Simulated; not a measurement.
**Nudged elastic band run: Si$_{8}$O$_{15}$, charge -2**

Input file:

```yaml
crystal:
  lattice:
    - [-4.1337, -4.1337, 0.0]
    - [4.1337, -4.1337, 0.0]
    - [0.0, 0.0, 5.3034]
  atoms:
    - { symbol: Si, position: [0.50063214, 0.49641687, -0.00228684] }
    - { symbol: Si, position: [0.00067368, 0.54204308, 0.25075376] }
    - { symbol: O, position: [0.20711173, 0.49577765, -0.01506599] }
    - { symbol: O, position: [0.00056529, 0.2359268, 0.25090582] }
    - { symbol: O, position: [0.79417752, 0.49596312, -0.01495263] }
    - { symbol: Si, position: [0.50063385, 0.49631686, 0.50404636] }
    - { symbol: Si, position: [0.00061169, 0.49513511, 0.7507987] }
    - { symbol: O, position: [0.20716332, 0.49574719, 0.51683226] }
    - { symbol: O, position: [0.00054025, 0.18790659, 0.75075397] }
    - { symbol: O, position: [0.79413587, 0.49591043, 0.51675103] }
    - { symbol: O, position: [0.00067481, 0.80154766, 0.75080393] }
    - { symbol: Si, position: [0.00073481, -0.00490019, 0.02471435] }
    - { symbol: Si, position: [0.50067622, -0.00197104, 0.25086059] }
    - { symbol: O, position: [0.69220805, -0.00338477, 0.00364304] }
    - { symbol: O, position: [0.50053735, 0.69134301, 0.2509568] }
    - { symbol: O, position: [0.30898845, -0.00326242, 0.00358702] }
    - { symbol: O, position: [0.5006841, 0.30232056, 0.25082869] }
    - { symbol: Si, position: [0.00071783, -0.00512765, 0.47658126] }
    - { symbol: Si, position: [0.50064942, -0.00410549, 0.75081216] }
    - { symbol: O, position: [0.69227157, -0.0032382, 0.49802849] }
    - { symbol: O, position: [0.50063799, 0.69755205, 0.75080055] }
    - { symbol: O, position: [0.30896759, -0.00302243, 0.49805097] }
    - { symbol: O, position: [0.50078157, 0.2963867, 0.7509075] }
total_charge: -2
basis:
  ecutwfc: 420.0
kpoints:
  mp_grid: { grid: [2, 2, 2] }
hamiltonian:
  xc: pbe
  dispersion: d3bj
  pseudopotentials: { kind: paw, paw: { folder: soft_1 } }
scf:
  occupations: { method: fermi_dirac, width: 0.05 }
  lower_state_search: "off"
neb:
  images: 5
  f_tol: 0.05
  initial_path: linear
  max_iterations: 42
  final_atoms:
    - { symbol: Si, position: [0.5, 0.50355122, -0.00327512] }
    - { symbol: Si, position: [0.0, 0.45850615, 0.25] }
    - { symbol: O, position: [0.20656591, 0.50420975, -0.01598822] }
    - { symbol: O, position: [0.0, -0.23569373, 0.25] }
    - { symbol: O, position: [0.79343409, 0.50420975, -0.01598822] }
    - { symbol: Si, position: [0.5, 0.50355122, 0.50327512] }
    - { symbol: Si, position: [0.0, 0.50504318, 0.75] }
    - { symbol: O, position: [0.20656591, 0.50420975, 0.51598822] }
    - { symbol: O, position: [0.0, 0.19872105, 0.75] }
    - { symbol: O, position: [0.79343409, 0.50420975, 0.51598822] }
    - { symbol: O, position: [0.0, 0.81236053, 0.75] }
    - { symbol: Si, position: [0.0, 0.00554988, 0.02413217] }
    - { symbol: Si, position: [0.5, 0.00198338, 0.25] }
    - { symbol: O, position: [0.69164142, 0.00329108, 0.00275815] }
    - { symbol: O, position: [0.5, 0.69766321, 0.25] }
    - { symbol: O, position: [0.30835858, 0.00329108, 0.00275815] }
    - { symbol: O, position: [0.5, 0.30866748, 0.25] }
    - { symbol: Si, position: [0.0, 0.00554988, 0.47586783] }
    - { symbol: Si, position: [0.5, 0.00410301, 0.75] }
    - { symbol: O, position: [0.69164142, 0.00329108, 0.49724185] }
    - { symbol: O, position: [0.5, 0.70369211, 0.75] }
    - { symbol: O, position: [0.30835858, 0.00329108, 0.49724185] }
    - { symbol: O, position: [0.5, 0.30244811, 0.75] }
  order_check: true
```

Run as:

```bash
$ dft run input.yaml --threads 1 --pin off --max-ram 3072MiB --backend cpu --events-out ev --progress --plain --runs-dir out
```

Output, in part (warnings, iteration lines):

```
NEB end point (image 0): max|allowed force component| = 1.964e-2 eV/Å (the criterion of neb.relax_end_points is 1.000e-2)
NEB end point (image 6): max|allowed force component| = 1.446e-2 eV/Å (the criterion of neb.relax_end_points is 1.000e-2)
NEB iter   1: max|band force component| = 5.049e1 eV/Å  barrier→ = 17.8476 eV  barrier← = 17.8477 eV  Δτ_max = 0.1412 Å  (77 SCF iters)
NEB iter   2: max|band force component| = 1.810e1 eV/Å  barrier→ = 8.6001 eV  barrier← = 8.6002 eV  Δτ_max = 0.1853 Å  (49 SCF iters)
NEB iter   3: max|band force component| = 5.780e0 eV/Å  barrier→ = 6.5800 eV  barrier← = 6.5801 eV  Δτ_max = 0.1850 Å  (48 SCF iters)
NEB iter   4: max|band force component| = 1.210e0 eV/Å  barrier→ = 6.2917 eV  barrier← = 6.2918 eV  Δτ_max = 0.1886 Å  (45 SCF iters)
NEB iter   5: max|band force component| = 8.206e-1 eV/Å  barrier→ = 6.2831 eV  barrier← = 6.2832 eV  Δτ_max = 0.1869 Å  (41 SCF iters)
NEB iter   6: max|band force component| = 8.650e-1 eV/Å  barrier→ = 6.2823 eV  barrier← = 6.2824 eV  Δτ_max = 0.0909 Å  (41 SCF iters)
NEB iter   7: max|band force component| = 1.239e0 eV/Å  barrier→ = 6.2803 eV  barrier← = 6.2804 eV  Δτ_max = 0.0460 Å  (44 SCF iters)
NEB iter   8: max|band force component| = 9.125e-1 eV/Å  barrier→ = 6.2579 eV  barrier← = 6.2580 eV  Δτ_max = 0.0934 Å  (40 SCF iters)
[... lines left out ...]
Error: NEB band did not converge after 42 iterations: max|band force component| = 3.24e0 eV/Å (threshold 5.0e-2); raise `neb.max_iterations` in a new run, which can start from the last band evaluated (`neb.initial_path`, with `crystal.atoms` and `neb.final_atoms` set to its first and last images), …
```

The run ended unconverged. The band didn't meet its force threshold, so its energies are provisional: the largest band force was still 3.24 eV/Å, and over the last iterations the top moved between 2.77 and 2.85 eV. Inner images lie below an end point, which means an intermediate or an end that isn't the lowest structure nearby. Limits of this set-up: coarse k mesh, charged cell in a uniform background, uncorrected.

Final band:

```tsv
image	path coordinate (Å)	energy (eV)
0	0.00	0.00
1	1.07	0.37
2	2.10	2.74
3	3.12	2.77
4	4.10	1.09
5	4.99	-0.30
6	5.82	0.00
```

Run time: 25 min on 1 thread of Intel(R) Xeon(R) Platinum 8259CL CPU @ 2.50GHz (Skylake/Cascade Lake) (shared host), peak memory 0.76 GiB.
